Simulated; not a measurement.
# B hopping on Si (110), part 2 of 3

Aim: for Si, locate the resting places of an adsorbed B and the barriers between them.

DFT PBE+D3(BJ), scalar-relativistic, plane waves, PAW. Earlier steps stand in the parts before.

## (4) B at the far end of a hop

input.yaml reads:

```yaml
crystal:
  lattice:
    - [7.6671877214, 0.0, 0.0]
    - [0.0, 5.4215204304, 0.0]
    - [0.0, 0.0, 24.750390791]
  atoms:
    - { symbol: Si, position: [0.25, 0.0, 0.3434289208] }
    - { symbol: Si, position: [0.75, 0.0, 0.3434289208] }
    - { symbol: Si, position: [0.5, 0.25, 0.3434289208] }
    - { symbol: Si, position: [0.0, 0.25, 0.3434289208] }
    - { symbol: Si, position: [0.5, 0.5, 0.4208740387] }
    - { symbol: Si, position: [0.0, 0.5, 0.4208740387] }
    - { symbol: Si, position: [0.75, 0.75, 0.4208740387] }
    - { symbol: Si, position: [0.25, 0.75, 0.4208740387] }
    - { symbol: Si, position: [0.75, 0.0039556572, 0.4986656695] }
    - { symbol: Si, position: [0.25, 0.0039556572, 0.4986656695] }
    - { symbol: Si, position: [0.0, 0.2460443428, 0.4986656695] }
    - { symbol: Si, position: [0.5, 0.2460443428, 0.4986656695] }
    - { symbol: Si, position: [0.0, 0.5088953804, 0.5717673629] }
    - { symbol: Si, position: [0.5, 0.5088953804, 0.5717673629] }
    - { symbol: Si, position: [0.25, 0.7411046196, 0.5717673629] }
    - { symbol: Si, position: [0.75, 0.7411046196, 0.5717673629] }
    - { symbol: B, position: [0.5003384587, 1.0262553104, 0.5963739078], spin: 1.0 }
basis:
  ecutwfc: 420
kpoints:
  mp_grid: { grid: [4, 6, 1] }
hamiltonian:
  xc: pbe
  dispersion: d3bj
scf:
  occupations: { method: gaussian, width: 0.05 }
output:
  forces: true
  eigenvalues: true
  populations: true
magnetization:
  spin_polarized: true
relax:
  adjacent_minimum: "off"
  f_tol: 0.02
  max_steps: 70
  constraints: [{ sites: [0, 1, 2, 3, 4, 5, 6, 7] }]
efield:
  axis: 3
  dipole_correction: true
  ramp_width: 0.04
```

The run is started by

```
$ dft run input.yaml --threads 4 --pin off --max-ram 12288MiB --backend cpu --events-out ev --progress --plain --runs-dir out
```

Standard output:

```text
[... 202 lines left out ...]
SCF 9 converged in 8 iterations: F = -10323.424844 eV  dr2 = 5.70e-10
relax step   9: F+E_penalty+E_count = -10323.42484394 eV  Δ(F+E_penalty+E_count) = -1.884e-4 eV  max|allowed force component| = 2.712e-3 eV/Å  Δτ_max = 0.0068 Å  (8 SCF iters, accepted)
SCF converged after 8 iterations
Magnetization: 0.9215 μB (33.9607 up, 33.0393 down)
Absolute magnetization: 2.7368 μB (∫|ρ↑−ρ↓|, with the PAW one-centre terms)
Spin contamination: 0.8638 ħ² per cell (⟨S²⟩ above its minimum at these occupations)
Per-site moments (μB) at R_I (Å): [(0.16967461859603247, 0.968379724100522), (0.16967872192312167, 0.9683797241005218), (-0.13424888816530015, 0.9683797241005218), (-0.10472549633467275, 0.968379724100522), (0.020482485938372652, 0.9556811883875348), (0.0285702576296147, 0.968379724100522), (-0.0011538957310379867, 0.9671713907680709), (-0.0011552266394098338, 0.967173625630971), (0.02264044582796344, 0.9615180392868021), (0.02263700667287343, 0.9615167035241164), (-0.004271679341325957, 1.0016005753036192), (0.0028354136592581573, 0.9556811883875348), (0.12548935157342458, 1.0234356319754598), (-0.003663975224690316, 0.8767535032906395), (0.011446351560660695, 0.87694340328687), (0.011448900367614109, 0.8769592298537953), (0.01633157177260207, 0.8767535032906395)]
Free energy (F): -10323.424844 eV
Harris-Foulkes:  -10323.424844 eV  (|F-HF|=2.29e-10)
Internal energy: -10323.422848 eV  (E = F + TS)
E sigma→0 (E₀):  -10323.423846 eV
Entropy (-TS):   -0.001995 eV (-0.117 meV/atom)
Fermi energy:    -1.080505 eV
Dipole field:    D = 0.014651 V/Å  (p = 0.083301 e·Å, saw-weighted, corrected)
Work function:   Φ+ = 4.4190 eV   Φ− = 4.7816 eV
Levels:          The Fermi level and band energies are counted from a zero that moves with the ramp; work functions are not
--- Per-component energies (eV) ---
  E_band       = -399.115997
  E_kinetic    = 667.406105
  E_local      = -19002.539818  (includes V_loc(G=0)·N_el)
  E_nonlocal   = 425.575844
  E_hartree    = 9158.838919
  E_xc         = -902.168750
  E_vxc        = -768.215106  (∫ρ·V_xc dr)
  E_paw        = -8279.621400  (= ΣΔE_a)
  E_vpaw       = -39.090641  (= ΣTr[D̂ρ^β])
  E_aug_tail   = 0.000101  (compensation charges beyond the density's cutoff)
  E_efield     = 0.000610  (sawtooth field / dipole correction)
  E_vefield    = 0.069669  (∫n·V_field dr)
  E_ewald      = 7613.234171
  E_disp       = -4.148632  (pairwise vdW)
  E_smearing   = -0.001995  (= −TS)
  E_closure    = -0.000000  (closes the sum)
  Σ components = -10323.424844   (vs F -10323.424844, Δ=0.00e0)
--- Forces (eV/Å), atoms counted from 1 ---
  atom   1  Si    -0.04172849     0.44339831     0.18432947
  atom   2  Si     0.04173071     0.44341376     0.18429635
  atom   3  Si     0.00000330    -0.43648468     0.24253721
  atom   4  Si    -0.00000828    -0.38830353     0.18293639
  atom   5  Si    -0.00002606     0.39912803    -0.37208229
  atom   6  Si     0.00000770    -0.16562602    -0.01277546
  atom   7  Si     0.23857604    -0.14750402    -0.20359057
  atom   8  Si    -0.23858062    -0.14751257    -0.20357975
  atom   9  Si     0.00022065     0.00010768     0.00038793
  atom  10  Si    -0.00021398     0.00003291     0.00051062
  atom  11  Si    -0.00004057    -0.00223613    -0.00153214
  atom  12  Si     0.00001532    -0.00112759     0.00271204
  atom  13  Si    -0.00004138     0.00111033     0.00150351
  atom  14  Si    -0.00001737     0.00127496    -0.00209562
  atom  15  Si    -0.00085109     0.00061861    -0.00228854
  atom  16  Si     0.00081474     0.00039565    -0.00202332
  atom  17  B      0.00013947    -0.00068307     0.00075408
  max |Σ_I F_I| component: 2.65e-6 eV/Å
--- Band table (eV; the first three rows and the last of 28) ---
  k-point 0 ↑: bands = ["-12.8807", "-11.9070", "-10.6791", "-10.6652", "-10.3217", "-9.5729", "-9.4898", "-9.2037", "-8.5609", "-8.0421", "-7.9302", "-7.5010", "-6.8642", "-6.7782", "-6.5603", "-5.7742", "-4.9351", "-4.6565", "-4.5173", "-4.4960", "-4.1141", "-4.0575", "-3.8529", "-3.5352", "-3.5339", "-3.2140", "-3.0001", "-2.7858", "-2.3819", "-1.8760", "-1.7123", "-1.5523", "-1.4573", "-1.2291", "-1.0281", "-0.7103", "-0.3296", "0.0960", "0.1345", "0.4465", "0.4470", "0.5665", "0.7383", "1.0794", "1.5071", "1.7920", "1.8512", "1.9321", "2.1142", "2.4013", "2.5027"]
[... 3 lines left out ...]
--- Relaxed structure (9 steps of the walk, 8 accepted, 0 SCFs on fresh bases) ---
  F+E_penalty+E_count = -10323.42484394 eV   max|allowed force component| = 2.712e-3 eV/Å
  atoms:
    - { symbol: Si, position: [0.24999999999999997, 0.0, 0.3434289207999999] }
    - { symbol: Si, position: [0.7499999999999999, 0.0, 0.3434289207999999] }
    - { symbol: Si, position: [0.49999999999999994, 0.24999999999999997, 0.3434289207999999] }
    - { symbol: Si, position: [0.0, 0.24999999999999997, 0.3434289207999999] }
    - { symbol: Si, position: [0.49999999999999994, 0.49999999999999994, 0.42087403869999995] }
    - { symbol: Si, position: [0.0, 0.49999999999999994, 0.42087403869999995] }
    - { symbol: Si, position: [0.7499999999999999, 0.7499999999999999, 0.42087403869999995] }
    - { symbol: Si, position: [0.24999999999999997, 0.7499999999999999, 0.42087403869999995] }
    - { symbol: Si, position: [0.754649930119417, -0.0044424780254367115, 0.4988411219451003] }
    - { symbol: Si, position: [0.24535043157831724, -0.004445402598496419, 0.49884183193807996] }
    - { symbol: Si, position: [7.332932060613972e-7, 0.2765736279783014, 0.5064958354351301] }
    - { symbol: Si, position: [0.4999991772549692, 0.22902706245973758, 0.49325551261670086] }
    - { symbol: Si, position: [-5.4207435153648146e-6, 0.5939138897293275, 0.5807663551223043] }
    - { symbol: Si, position: [0.4999951476422523, 0.41030546841104876, 0.5791755796983766] }
    - { symbol: Si, position: [0.300737552426955, 0.762831492921311, 0.5808955381989394] }
    - { symbol: Si, position: [0.6992492118964329, 0.7628410976356319, 0.5808925812939704] }
    - { symbol: B, position: [0.4999879236363443, 1.0262082670858783, 0.5963763088836854] }
--- Löwdin populations: 17 sites ---
  site symbol       q [e]    m [muB]
     0     Si      3.9611     0.5919
     1     Si      3.9611     0.5919
     2     Si      3.9535    -0.4908
     3     Si      3.9952    -0.4083
     4     Si      3.9406     0.0582
     5     Si      3.9393     0.0703
     6     Si      3.9403    -0.0214
     7     Si      3.9403    -0.0215
     8     Si      3.9168     0.0454
     9     Si      3.9168     0.0454
    10     Si      3.9655    -0.0160
    11     Si      3.9226     0.0065
    12     Si      3.9361     0.3621
    13     Si      3.8529    -0.0151
    14     Si      3.8295     0.0324
    15     Si      3.8295     0.0324
    16      B      3.4040     0.0380
  spilling = 0.011863 (of n_electrons = 67.000000)
```

Wall time 16 min (4 threads of Arm Neoverse N1, shared host); peak memory 2.4 GiB.

Over 9 steps the energy fell by 1.542 eV, and no atom moved more than 0.57 Å.

This gives work function 4.42 eV (top face), 4.78 eV (bottom face); dipole along +c 0.083 e·Å per cell.

Plane-averaged electrostatic potential energy of an electron across the slab, counted from the Fermi level:

(z (Å), V (eV)): (2.75, 4.78), (3.03, 4.78), (3.58, 4.78), (3.85, 4.78), (4.13, 4.78), (4.68, 4.78), (4.95, 4.78), (5.23, 4.77), (5.78, 4.75), (6.05, 4.72), (6.33, 4.66), (6.88, 4.25), (7.15, 3.70), (7.43, 2.58), (7.98, -3.58), (8.25, -7.39), (8.53, -8.75), (9.08, -3.41), (9.35, -0.75), (9.63, -1.10), (10.18, -7.83), (10.45, -9.02), (10.73, -7.21), (11.28, -0.91), (11.55, -1.29), (11.83, -4.26), (12.10, -7.62), (12.65, -7.26), (12.93, -3.74), (13.20, -0.96), (13.75, -3.41), (14.03, -7.51), (14.30, -10.26), (14.85, -6.52), (15.13, -1.75), (15.40, 1.41), (15.95, 3.75), (16.23, 4.11), (16.50, 4.27), (17.05, 4.39), (17.33, 4.40), (17.60, 4.41), (18.15, 4.42), (18.43, 4.42), (18.70, 4.42), (19.25, 4.42), (19.53, 4.42), (19.80, 4.42), (20.35, 4.42), (20.63, 4.42)

Per atom:

```
atom  moment in the atom's sphere (μB)  Löwdin electrons
 Si1                              0.17              3.96
 Si2                              0.17              3.96
 Si3                             -0.13              3.95
 Si4                             -0.10              4.00
 Si5                              0.02              3.94
 Si6                              0.03              3.94
 Si7                              0.00              3.94
 Si8                              0.00              3.94
 Si9                              0.02              3.92
Si10                              0.02              3.92
Si11                              0.00              3.97
Si12                              0.00              3.92
Si13                              0.13              3.94
Si14                              0.00              3.85
Si15                              0.01              3.83
Si16                              0.01              3.83
 B17                              0.02              3.40
```

The Löwdin counts miss 0.80 of the 67 electrons, which the atomic orbitals do not span, so they are no charges.

## (5) The same system, input altered

input.yaml reads:

```yaml
crystal:
  lattice:
    - [7.6671877214, 0.0, 0.0]
    - [0.0, 5.4215204304, 0.0]
    - [0.0, 0.0, 24.750390791]
  atoms:
    - { symbol: Si, position: [0.25, 0.0, 0.3434289208] }
    - { symbol: Si, position: [0.75, 0.0, 0.3434289208] }
    - { symbol: Si, position: [0.5, 0.25, 0.3434289208] }
    - { symbol: Si, position: [0.0, 0.25, 0.3434289208] }
    - { symbol: Si, position: [0.5, 0.5, 0.4208740387] }
    - { symbol: Si, position: [0.0, 0.5, 0.4208740387] }
    - { symbol: Si, position: [0.75, 0.75, 0.4208740387] }
    - { symbol: Si, position: [0.25, 0.75, 0.4208740387] }
    - { symbol: Si, position: [0.7546499301, -0.004442478, 0.4988411219] }
    - { symbol: Si, position: [0.2453504316, -0.0044454026, 0.4988418319] }
    - { symbol: Si, position: [7.333e-07, 0.276573628, 0.5064958354] }
    - { symbol: Si, position: [0.4999991773, 0.2290270625, 0.4932555126] }
    - { symbol: Si, position: [-5.4207e-06, 0.5939138897, 0.5807663551] }
    - { symbol: Si, position: [0.4999951476, 0.4103054684, 0.5791755797] }
    - { symbol: Si, position: [0.3007375524, 0.7628314929, 0.5808955382] }
    - { symbol: Si, position: [0.6992492119, 0.7628410976, 0.5808925813] }
    - { symbol: B, position: [0.4999879236, 1.0262082671, 0.5963763089], spin: 1.0 }
basis:
  ecutwfc: 420
kpoints:
  mp_grid: { grid: [4, 6, 1] }
hamiltonian:
  xc: pbe
  dispersion: d3bj
  hubbard: { sites: [{ species: B, l: f, u_eff: 30.0 }] }
scf:
  occupations: { method: gaussian, width: 0.05 }
  max_iter: 75
output:
  forces: true
  eigenvalues: true
magnetization:
  spin_polarized: true
efield:
  axis: 3
  dipole_correction: true
  ramp_width: 0.04
```

The run is started by

```
$ dft run input.yaml --threads 4 --pin off --max-ram 12288MiB --backend cpu --events-out ev --progress --plain --runs-dir out
```

Standard output:

```text
Error: inconsistent input (hamiltonian.hubbard.sites[].l, hamiltonian.hubbard.sites[].shell): the file of B doesn't list 4f, and it can't be added: PBE doesn't bind the shell 4f of the free atom, whose level lies at +1.10 eV. Type an atom or ion with it (hamiltonian.pseudopotentials.projection_atoms), take another file or name another shell
```

It took 0.1 s on 4 threads of Arm Neoverse N1, shared host; peak memory 0.095 GiB.

## (6) Reading the log

The program refused the input before any cycle. The line that matters: «inconsistent input (hamiltonian.hubbard.sites[].l, hamiltonian.hubbard.sites[].shell): the file of B doesn't list 4f, and it can't be added: PBE doesn't bind the shell 4f of the free atom, whose level lies at +1.10 eV ...»

In the input, hamiltonian.hubbard.sites is [{species: B, l: f, u_eff: 30.0}]. The Hubbard term names a species or shell that the system's potentials don't have.

Remedy: delete hamiltonian.hubbard.sites.

[end of part 2 of 3]
